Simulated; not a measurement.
# Ba2MgH6: which structure is lowest, part 2 of 4

Which of 2 starting structures gives the lowest energy for Ba2MgH6? Each is relaxed alike.

DFT PBE, scalar-relativistic, plane waves, PAW.

## Step 4: Full relaxation (candidate A)

The input, input.yaml:

```yaml
crystal:
  lattice:
    - [6.3568738707, 0.0, 0.0]
    - [-3.1784369353, 5.5052142607, 0.0]
    - [0.0, 0.0, 3.6367490164]
  atoms:
    - { symbol: Ba, position: [0.3333333333, 0.6666666667, 0.5] }
    - { symbol: Ba, position: [0.6666666667, 0.3333333333, 0.5] }
    - { symbol: Mg, position: [0.0, 0.0, 0.0] }
    - { symbol: H, position: [0.6300795949, 0.0, 0.0] }
    - { symbol: H, position: [0.3699204051, 0.3699204051, 0.0] }
    - { symbol: H, position: [0.0, 0.6300795949, 0.0] }
    - { symbol: H, position: [0.2246517404, 0.0, 0.5] }
    - { symbol: H, position: [0.7753482596, 0.7753482596, 0.5] }
    - { symbol: H, position: [0.0, 0.2246517404, 0.5] }
basis:
  ecutwfc: 420
kpoints:
  mp_grid: { grid: [6, 6, 8] }
hamiltonian:
  xc: pbe
scf:
  occupations: { method: gaussian, width: 0.02 }
output:
  forces: true
  stress: true
  eigenvalues: true
relax:
  adjacent_minimum: "off"
  f_tol: 0.01
  max_steps: 80
  cell: { stress_tol: 0.05 }
```

On the command line:

```sh
dft run input.yaml --threads 1 --pin off --max-ram 2560MiB --backend cpu --events-out ev --progress --plain --runs-dir out
```

What it wrote:

```text
Warning: RAYON_NUM_THREADS=1 ignored (pool sized by the plan → 1); use --threads N
Engine: dft, x86_64-unknown-linux-gnu
Pseudopotentials: kind: paw
Pseudopotential: Ba, paw, valence charge 10, recommended cutoff 420 eV (normal), Ba.paw
Pseudopotential: Mg, paw, valence charge 10, recommended cutoff 420 eV (normal), Mg.paw
Pseudopotential: H, paw, valence charge 1, recommended cutoff 420 eV (normal), H.paw
Functional definition: PBE
  parameter kappa = 0.804
  parameter beta = 0.06672455060314922
  exchange = pbe_x(kappa = kappa, mu = beta*pi^2/3)
  correlation = pbe_c(beta = beta)
Crystal: 9 atoms, lattice volume = 127.271 Å³
Basis set: ecut = 420 eV, 2473 PW (Γ), exchange–correlation on 90×90×50 points (8 copies of the dense FFT grid, shifted against one another)
Bands: 27, of which v1, the nominal top of the filled ones, is band 18 counted from 1 (17 counted from 0)
Symmetry: 12 space group operations
Space group: P-62m (ITA 189), of the structure as read, at distance tolerance 5.0e-5 Å
k-points: 35 of 288 (time reversal used)
Non-local potential: Ba, projectors of the file, l = 0: 3, l = 1: 2, l = 2: 2, l = 3: 2
Non-local potential: Mg, projectors of the file, l = 0: 3, l = 1: 2, l = 2: 1
Non-local potential: H, projectors of the file, l = 0: 2, l = 1: 1
PAW form: soft (Blöchl's): semilocal exchange-correlation on the pseudo side does not see the compensation charge
PAW one-centre angular grid: Ba, 194 points (default); XC on 64 Gauss nodes
PAW one-centre angular grid: Mg, 110 points (default); XC on 64 Gauss nodes
PAW one-centre angular grid: H, 110 points (default); XC on 64 Gauss nodes
Initial density: superposition of atomic densities (neutral atoms: chi_scale 0, normalization atom), corrected by the library's trained network
Initial wavefunctions: pseudopotential atomic-orbital guess
Functional: x = pbe(κ = 0.804, μ = 0.2195149727645171), c = pbe(β = 0.06672455060314922)
SCF iter   1: F=—  HF=-13920.501420 eV  |F-HF|=—  |Δ(HF+E_count)|=         —  Δρ=1.77e-3  dr2=2.79e-3  ethr=1.77e-3  ⟨swp⟩=9.3  Hψ=5587  notcnv=0  defer=1
preconditioner: auto → Resta (q_TF=auto, 2.210 Å⁻¹)  ε∞=2.9  [insulator: Δε(μ)=2.005 eV  Ē_g=11.600 eV  σ=0.020 eV  W_gap=1.00  n_scr=26 (ndim 8)  ℏωp=16.1 eV  f_vac=0.000  D(μ)=0.00/eV (n_scr^D=0)  ε∞_Penn≈2.9]
SCF iter   2: F=—  HF=-13920.502695 eV  |F-HF|=—  |Δ(HF+E_count)|=   1.28e-3  Δρ=9.04e-4  dr2=5.63e-4  ethr=7.75e-6  ⟨swp⟩=2.0  Hψ=2080  notcnv=0  defer=86
SCF iter   3: F=—  HF=-13920.503401 eV  |F-HF|=—  |Δ(HF+E_count)|=   7.05e-4  Δρ=2.48e-4  dr2=4.71e-5  ethr=1.56e-6  ⟨swp⟩=3.0  Hψ=1541  notcnv=0  defer=86
SCF iter   4: F=—  HF=-13920.503461 eV  |F-HF|=—  |Δ(HF+E_count)|=   5.99e-5  Δρ=4.49e-5  dr2=1.63e-6  ethr=1.31e-7  ⟨swp⟩=2.0  Hψ=1377  notcnv=0  defer=86
SCF iter   5: F=—  HF=-13920.503462 eV  |F-HF|=—  |Δ(HF+E_count)|=   1.41e-6  Δρ=1.33e-5  dr2=1.41e-7  ethr=4.54e-9  ⟨swp⟩=2.0  Hψ=1488  notcnv=0  defer=86
SCF iter   6: F=-13920.503462 eV  HF=-13920.503462 eV  |F-HF|=3.64e-9  |Δ(HF+E_count)|=   1.27e-7  Δρ=1.98e-6  dr2=5.15e-9  ethr=2.78e-10  ⟨swp⟩=10.2  Hψ=5077  notcnv=0
SCF 1 converged in 6 iterations: F = -13920.503462 eV  dr2 = 5.15e-9
relax step   1: F+E_penalty+E_count = -13920.50346241 eV  Δ(F+E_penalty+E_count) = +0.000e0 eV  max|allowed force component| = 1.625e-2 eV/Å  Δτ_max = 0.0000 Å  P = +0.003 GPa  Ω = 127.271 Å³  (6 SCF iters, dr2 threshold 1.00e-7 eV, accepted)
Crystal: 9 atoms, lattice volume = 127.205 Å³
Initial density: handed on by an earlier stage of this run
Initial wavefunctions: those handed on with the density
iter 1 solved again at ethr=1.41e-6 eV; its pass at ethr=3.10e-3 eV (dr2=5.08e-4 eV) is discarded
SCF iter   1: F=—  HF=-13920.503594 eV  |F-HF|=—  |Δ(HF+E_count)|=         —  Δρ=5.33e-4  dr2=4.55e-4  ethr=1.41e-6  ⟨swp⟩=2.3  Hψ=5231  notcnv=0
preconditioner: auto → Resta (q_TF=auto, 2.211 Å⁻¹)  ε∞=2.9  [insulator: Δε(μ)=2.000 eV  Ē_g=11.599 eV  σ=0.020 eV  W_gap=1.00  n_scr=26 (ndim 8)  ℏωp=16.1 eV  f_vac=0.000  D(μ)=0.00/eV (n_scr^D=0)  ε∞_Penn≈2.9]
SCF iter   2: F=—  HF=-13920.503502 eV  |F-HF|=—  |Δ(HF+E_count)|=   9.16e-5  Δρ=2.68e-4  dr2=9.78e-5  ethr=1.26e-6  ⟨swp⟩=1.7  Hψ=1092  notcnv=0
SCF iter   3: F=—  HF=-13920.503485 eV  |F-HF|=—  |Δ(HF+E_count)|=   1.70e-5  Δρ=2.95e-5  dr2=1.30e-6  ethr=2.72e-7  ⟨swp⟩=2.0  Hψ=1521  notcnv=0
SCF iter   4: F=—  HF=-13920.503486 eV  |F-HF|=—  |Δ(HF+E_count)|=   1.17e-6  Δρ=5.06e-6  dr2=3.82e-8  ethr=3.60e-9  ⟨swp⟩=2.0  Hψ=1239  notcnv=0
SCF iter   5: F=-13920.503487 eV  HF=-13920.503487 eV  |F-HF|=4.60e-10  |Δ(HF+E_count)|=   2.08e-8  Δρ=7.05e-7  dr2=5.04e-10  ethr=9.58e-11  ⟨swp⟩=7.1  Hψ=4023  notcnv=0
SCF 2 converged in 5 iterations: F = -13920.503487 eV  dr2 = 5.04e-10
relax step   2: F+E_penalty+E_count = -13920.50348650 eV  Δ(F+E_penalty+E_count) = -2.410e-5 eV  max|allowed force component| = 2.374e-2 eV/Å  Δτ_max = 0.0109 Å  P = +0.053 GPa  Ω = 127.205 Å³  energy of the carried Pulay correction = +3.602e-5 eV  (5 SCF iters, dr2 threshold 3.45e-8 eV, rejected (line search))
Crystal: 9 atoms, lattice volume = 127.322 Å³
iter 1 solved again at ethr=6.49e-7 eV; its pass at ethr=3.10e-3 eV (dr2=2.34e-4 eV) is discarded
SCF iter   1: F=—  HF=-13920.503753 eV  |F-HF|=—  |Δ(HF+E_count)|=         —  Δρ=3.51e-4  dr2=2.13e-4  ethr=6.49e-7  ⟨swp⟩=2.5  Hψ=5063  notcnv=0
preconditioner: auto → Resta (q_TF=auto, 2.210 Å⁻¹)  ε∞=2.9  [insulator: Δε(μ)=2.002 eV  Ē_g=11.596 eV  σ=0.020 eV  W_gap=1.00  n_scr=26 (ndim 8)  ℏωp=16.1 eV  f_vac=0.000  D(μ)=0.00/eV (n_scr^D=0)  ε∞_Penn≈2.9]
SCF iter   2: F=—  HF=-13920.503706 eV  |F-HF|=—  |Δ(HF+E_count)|=   4.65e-5  Δρ=1.75e-4  dr2=4.56e-5  ethr=5.93e-7  ⟨swp⟩=1.7  Hψ=1031  notcnv=0
SCF iter   3: F=—  HF=-13920.503700 eV  |F-HF|=—  |Δ(HF+E_count)|=   6.25e-6  Δρ=1.78e-5  dr2=4.71e-7  ethr=1.27e-7  ⟨swp⟩=2.0  Hψ=1551  notcnv=0
SCF iter   4: F=—  HF=-13920.503699 eV  |F-HF|=—  |Δ(HF+E_count)|=   6.92e-7  Δρ=3.21e-6  dr2=1.52e-8  ethr=1.31e-9  ⟨swp⟩=2.0  Hψ=1215  notcnv=0
SCF iter   5: F=—  HF=-13920.503699 eV  |F-HF|=—  |Δ(HF+E_count)|=   9.72e-9  Δρ=5.99e-7  dr2=2.84e-10  ethr=4.22e-11  ⟨swp⟩=2.0  Hψ=1531  notcnv=0
SCF iter   6: F=-13920.503699 eV  HF=-13920.503699 eV  |F-HF|=0.00e0  |Δ(HF+E_count)|=  2.42e-10  Δρ=1.58e-7  dr2=2.43e-11  ethr=1.00e-12  ⟨swp⟩=6.2  Hψ=3283  notcnv=0
SCF 3 converged in 6 iterations: F = -13920.503699 eV  dr2 = 2.43e-11
relax step   3: F+E_penalty+E_count = -13920.50369934 eV  Δ(F+E_penalty+E_count) = -2.369e-4 eV  max|allowed force component| = 2.354e-3 eV/Å  Δτ_max = 0.0041 Å  P = -0.004 GPa  Ω = 127.322 Å³  energy of the carried Pulay correction = -2.717e-5 eV  (6 SCF iters, accepted)
Initial wavefunctions: pseudopotential atomic-orbital guess (no wavefunctions were taken with the density)
iter 1 solved again at ethr=1.10e-6 eV; its pass at ethr=3.10e-3 eV (dr2=3.96e-4 eV) is discarded
SCF iter   1: F=—  HF=-13920.503719 eV  |F-HF|=—  |Δ(HF+E_count)|=         —  Δρ=4.75e-6  dr2=3.04e-9  ethr=1.10e-6  ⟨swp⟩=3.2  Hψ=8312  notcnv=0
eigensolver tolerance schedule: the retry pair's looser diagonalisation over-reported the residual by 130252.56 of it (diagonalisation noise at an unbounded share of the residual, at the tolerance the schedule requests for it); recorded, not acted on — ethr = c·dr2/N_el stays at c = 1.0e-1
preconditioner: auto → Resta (q_TF=auto, 2.210 Å⁻¹)  ε∞=2.9  [insulator: Δε(μ)=2.001 eV  Ē_g=11.596 eV  σ=0.020 eV  W_gap=1.00  n_scr=26 (ndim 8)  ℏωp=16.1 eV  f_vac=0.000  D(μ)=0.00/eV (n_scr^D=0)  ε∞_Penn≈2.9]
SCF iter   2: F=—  HF=-13920.503722 eV  |F-HF|=—  |Δ(HF+E_count)|=   2.71e-6  Δρ=2.53e-6  dr2=8.92e-10  ethr=8.46e-12  ⟨swp⟩=4.2  Hψ=2375  notcnv=0
SCF iter   3: F=—  HF=-13920.503722 eV  |F-HF|=—  |Δ(HF+E_count)|=   8.55e-9  Δρ=1.31e-6  dr2=2.28e-10  ethr=2.48e-12  ⟨swp⟩=2.0  Hψ=1575  notcnv=0
SCF iter   4: F=-13920.503722 eV  HF=-13920.503722 eV  |F-HF|=1.82e-12  |Δ(HF+E_count)|=   3.45e-9  Δρ=8.40e-8  dr2=3.67e-12  ethr=1.00e-12  ⟨swp⟩=6.5  Hψ=3515  notcnv=0
SCF 4 converged in 4 iterations: F = -13920.503722 eV  dr2 = 3.67e-12
relax step   4: F+E_penalty+E_count = -13920.50372165 eV  Δ(F+E_penalty+E_count) = -2.231e-5 eV  max|allowed force component| = 2.353e-3 eV/Å  Δτ_max = 0.0000 Å  P = -0.004 GPa  Ω = 127.322 Å³  stress off target by 2.44e-2 GPa  SCF on the basis re-selected at this cell (its energy is not comparable with the rows above)  (4 SCF iters)
basis re-selected at this cell: Δ(F+E_penalty+E_count) = -2.231e-5 eV, ΔP = +0.000 GPa vs the last step (what re-selecting the basis moved, of the pressure what is left beyond the Pulay correction that the steps carried, after the strain that the cell walked since its last selection, with what the two solves' SCF thresholds leave and, on support functions, any second-order correction that the steps lacked; it is no measure of the basis error at this ecutwfc). This SCF's stress stands 2.44e-2 GPa from its target on what of the cell is left free (relax.cell.stress_tol is 5.00e-2 GPa) and its largest allowed force component is 2.35e-3 eV/Å (relax.f_tol is 1.00e-2 eV/Å): within both
SCF converged after 4 iterations
Free energy (F): -13920.503722 eV
Harris-Foulkes:  -13920.503722 eV  (|F-HF|=1.82e-12)
Internal energy: -13920.503722 eV  (E = F + TS)
E sigma→0 (E₀):  -13920.503722 eV
Fermi energy:    6.525837 eV
--- Per-component energies (eV) ---
  E_band       = -467.568368
  E_kinetic    = 495.547563
  E_local      = -2296.022498  (includes V_loc(G=0)·N_el)
  E_nonlocal   = 217.322813
  E_hartree    = 800.851086
  E_xc         = -420.930314
  E_vxc        = -380.887324  (∫ρ·V_xc dr)
  E_paw        = -10747.933390  (= ΣΔE_a)
  E_vpaw       = -105.224287  (= ΣTr[D̂ρ^β])
  E_aug_tail   = -0.006875  (compensation charges beyond the density's cutoff)
  E_ewald      = -1969.332105
  E_smearing   = -0.000000  (= −TS)
  E_closure    = 0.000000  (closes the sum)
  Σ components = -13920.503722   (vs F -13920.503722, Δ=0.00e0)
--- Forces (eV/Å), atoms counted from 1 ---
  atom   1  Ba    -0.00000000    -0.00000000     0.00000000
  atom   2  Ba     0.00000000    -0.00000000     0.00000000
  atom   3  Mg    -0.00000000    -0.00000000    -0.00000000
  atom   4  H     -0.00235251     0.00000000     0.00000000
  atom   5  H      0.00117625     0.00203733    -0.00000000
  atom   6  H      0.00117625    -0.00203733     0.00000000
  atom   7  H      0.00228091    -0.00000000     0.00000000
  atom   8  H     -0.00114046    -0.00197533    -0.00000000
  atom   9  H     -0.00114046     0.00197533    -0.00000000
  max |Σ_I F_I| component: 5.64e-17 eV/Å
--- Stress (GPa, compression-positive) ---
        0.006779      -0.000000      -0.000000
       -0.000000       0.006779      -0.000000
       -0.000000      -0.000000      -0.024449
  P = ⅓ Tr σ = -0.0036 GPa (-0.036 kbar)
--- Band table (eV; the first three rows and the last of 35) ---
  k-point 0: bands = ["-69.6136", "-36.3756", "-36.3756", "-36.3435", "-20.8691", "-20.6574", "-6.5813", "-6.5813", "-5.7108", "-5.7108", "-5.4992", "-5.2980", "0.4698", "3.4723", "3.4723", "4.3430", "5.5253", "5.5253", "8.2762", "9.0807", "10.5846", "10.5846", "10.6867", "11.3491", "11.3491", "12.4031", "12.4031"]
  k-point 1: bands = ["-69.6136", "-36.3756", "-36.3756", "-36.3439", "-20.8460", "-20.6360", "-6.5413", "-6.5413", "-5.7696", "-5.6823", "-5.6823", "-5.5163", "0.6748", "3.5100", "3.5100", "4.5334", "5.3419", "5.3419", "8.9088", "9.2730", "10.4411", "10.4411", "10.4476", "10.5373", "10.5373", "11.9833", "11.9833"]
  k-point 2: bands = ["-69.6136", "-36.3755", "-36.3755", "-36.3451", "-20.7893", "-20.5837", "-6.4420", "-6.4420", "-6.3506", "-6.0033", "-5.6120", "-5.6120", "1.2034", "3.5366", "3.5366", "4.7019", "5.0233", "5.0233", "9.0835", "9.0835", "9.2821", "10.4121", "10.4121", "10.5989", "10.6136", "12.1277", "12.1277"]
  k-point 34: bands = ["-69.6135", "-36.3753", "-36.3753", "-36.3468", "-20.6085", "-20.6085", "-6.8414", "-6.8414", "-6.4519", "-5.9125", "-5.9125", "-5.3291", "2.6701", "2.9069", "3.7690", "3.7690", "4.9902", "4.9902", "7.8157", "9.3961", "9.3961", "9.5568", "10.0913", "10.0913", "10.3986", "12.1205", "12.1205"]
--- Relaxed structure (3 steps of the walk, 2 accepted, 1 SCFs on fresh bases) ---
  F+E_penalty+E_count = -13920.50372165 eV   max|allowed force component| = 2.353e-3 eV/Å   (the final SCF, on the basis selected at the relaxed cell)
  cell:  # Å, volume = 127.3219 Å³
    - [6.363456247752262, -2.889738926025337e-11, 7.489132496854472e-20]
    - [-3.1817281238511046, 5.5109147664387095, -3.7445662483977727e-20]
    - [4.2845108768180503e-20, 6.817158481107006e-35, 3.6306677710866953]
  atoms:
    - { symbol: Ba, position: [0.33333333333333326, 0.6666666666666666, 0.5] }
    - { symbol: Ba, position: [0.6666666666666666, 0.3333333333333333, 0.5] }
    - { symbol: Mg, position: [7.580261021650495e-21, 3.9749805970577776e-32, -6.25192248682546e-36] }
    - { symbol: H, position: [0.630239986561303, -6.719618669739426e-22, -5.187654326168553e-21] }
    - { symbol: H, position: [0.3697600134386969, 0.36976001343869697, 2.593827163104684e-21] }
    - { symbol: H, position: [2.6301002310603944e-41, 0.6302399865613031, 2.5938271630638805e-21] }
    - { symbol: H, position: [0.2252970237704806, -1.3828044539298043e-21, 0.5] }
    - { symbol: H, position: [0.7747029762295192, 0.7747029762295193, 0.5] }
    - { symbol: H, position: [1.3874421311126164e-17, 0.2252970237704806, 0.5] }
```

Wall time 53 s (1 thread of Intel Xeon at 2.70GHz, shared host); peak memory 0.44 GiB.

Step by step:

```csv
step,E - E(step 1) (eV/cell),largest force component (eV/Å),pressure (GPa),volume (Å³)
1,0.0000,0.0163,0.00,127.27
2,0.0000,0.0237,0.05,127.20
3,-0.0002,0.0024,0.00,127.32
4,-0.0003,0.0024,0.00,127.32
```

Step 1 is the start. Step 4 repeats the geometry before it on a plane-wave basis chosen anew for that cell, so its energy need not be comparable with the rows above. Step 2 was tried and not accepted.

|  | before | after | change |
| --- | --- | --- | --- |
| a (Å) | 6.357 | 6.363 | +0.1 % |
| b (Å) | 6.357 | 6.363 | +0.1 % |
| c (Å) | 3.637 | 3.631 | -0.2 % |
| volume (Å³/atom) | 14.14 | 14.15 | 0.0 % |
| shortest distance (Å) | 2.312 | 2.313 | 0.0 % |
| space group (0.01 Å) | P-62m | P-62m | same |

Forces and stress were held to the start's 12 operations: a distortion of lower symmetry was not tested.

## Step 5: Candidate B: Li2ZrF6 type (P-31m, No. 162)

It takes space group P-31m (No. 162, trigonal). Conventional cell: a = 5.373 Å, b = 5.373 Å, c = 5.027 Å, α = 90.00°, β = 90.00°, γ = 120.00°. Around Ba (site symmetry 32) lie 6 H at 2.22 Å. Around Mg (site symmetry -3m) lie 6 H at 2.16 Å. H (site symmetry m) is surrounded by 1 Mg at 2.16 Å and 2 Ba at 2.22 Å.

```
CELL_PARAMETERS angstrom
5.37259 0.00000 0.00000
-2.68629 4.65280 0.00000
0.00000 0.00000 5.02736
ATOMIC_POSITIONS crystal
Ba 0.33333 0.66667 0.50000
Ba 0.66667 0.33333 0.50000
Mg 0.00000 0.00000 0.00000
H 0.33300 0.00000 0.24000
H 0.00000 0.33300 0.24000
H 0.66700 0.66700 0.24000
H 0.00000 0.66700 0.76000
H 0.66700 0.00000 0.76000
H 0.33300 0.33300 0.76000
```

## Step 6: Probe: one point at the start (candidate B)

The input, input.yaml:

```yaml
crystal:
  lattice:
    - [5.3725878678, 0.0, 0.0]
    - [-2.6862939339, 4.6527975776, 0.0]
    - [0.0, 0.0, 5.027359813]
  atoms:
    - { symbol: Ba, position: [0.3333333333, 0.6666666667, 0.5] }
    - { symbol: Ba, position: [0.6666666667, 0.3333333333, 0.5] }
    - { symbol: Mg, position: [0.0, 0.0, 0.0] }
    - { symbol: H, position: [0.333, 0.0, 0.24] }
    - { symbol: H, position: [0.0, 0.333, 0.24] }
    - { symbol: H, position: [0.667, 0.667, 0.24] }
    - { symbol: H, position: [0.0, 0.667, 0.76] }
    - { symbol: H, position: [0.667, 0.0, 0.76] }
    - { symbol: H, position: [0.333, 0.333, 0.76] }
basis:
  ecutwfc: 420
kpoints:
  mp_grid: { grid: [6, 6, 4] }
hamiltonian:
  xc: pbe
scf:
  occupations: { method: gaussian, width: 0.1 }
  lower_state_search: "off"
output:
  forces: true
  stress: true
  eigenvalues: true
```

On the command line:

```sh
dft run input.yaml --threads 1 --pin off --max-ram 2560MiB --backend cpu --events-out ev --progress --plain --runs-dir out
```

What it wrote (excerpt; [...] marks lines left out):

```text
Warning: RAYON_NUM_THREADS=1 ignored (pool sized by the plan → 1); use --threads N
[...]
[... 5 set-up lines as earlier in the session ...]
[...]
Crystal: 9 atoms, lattice volume = 125.672 Å³
[...]
  atom   5  H      0.86817376    -1.50372105    -1.45839690
  atom   6  H      0.86817376     1.50372105    -1.45839690
  atom   7  H     -0.86817376     1.50372105     1.45839690
  atom   8  H      1.73634751     0.00000000     1.45839690
[...]
--- Stress (GPa, compression-positive) ---
       18.626168      -0.000000      -0.000000
        0.000000      18.626168      -0.000000
       -0.000000       0.000000      10.422617
  P = ⅓ Tr σ = 15.8917 GPa (158.917 kbar)
--- Band table (eV; the first three rows and the last of 24) ---
[... band rows left out ...]
[...]
```

Wall time 5.6 s (1 thread of Intel Xeon at 2.70GHz, shared host); peak memory 0.41 GiB.

Read-out: pressure 15.9 GPa, largest force 2.27 eV/Å, gap on this mesh 1.31 eV. Stress or forces are large, so a loose relaxation on a coarse mesh comes first.

(Part 2 of 4 ends here.)
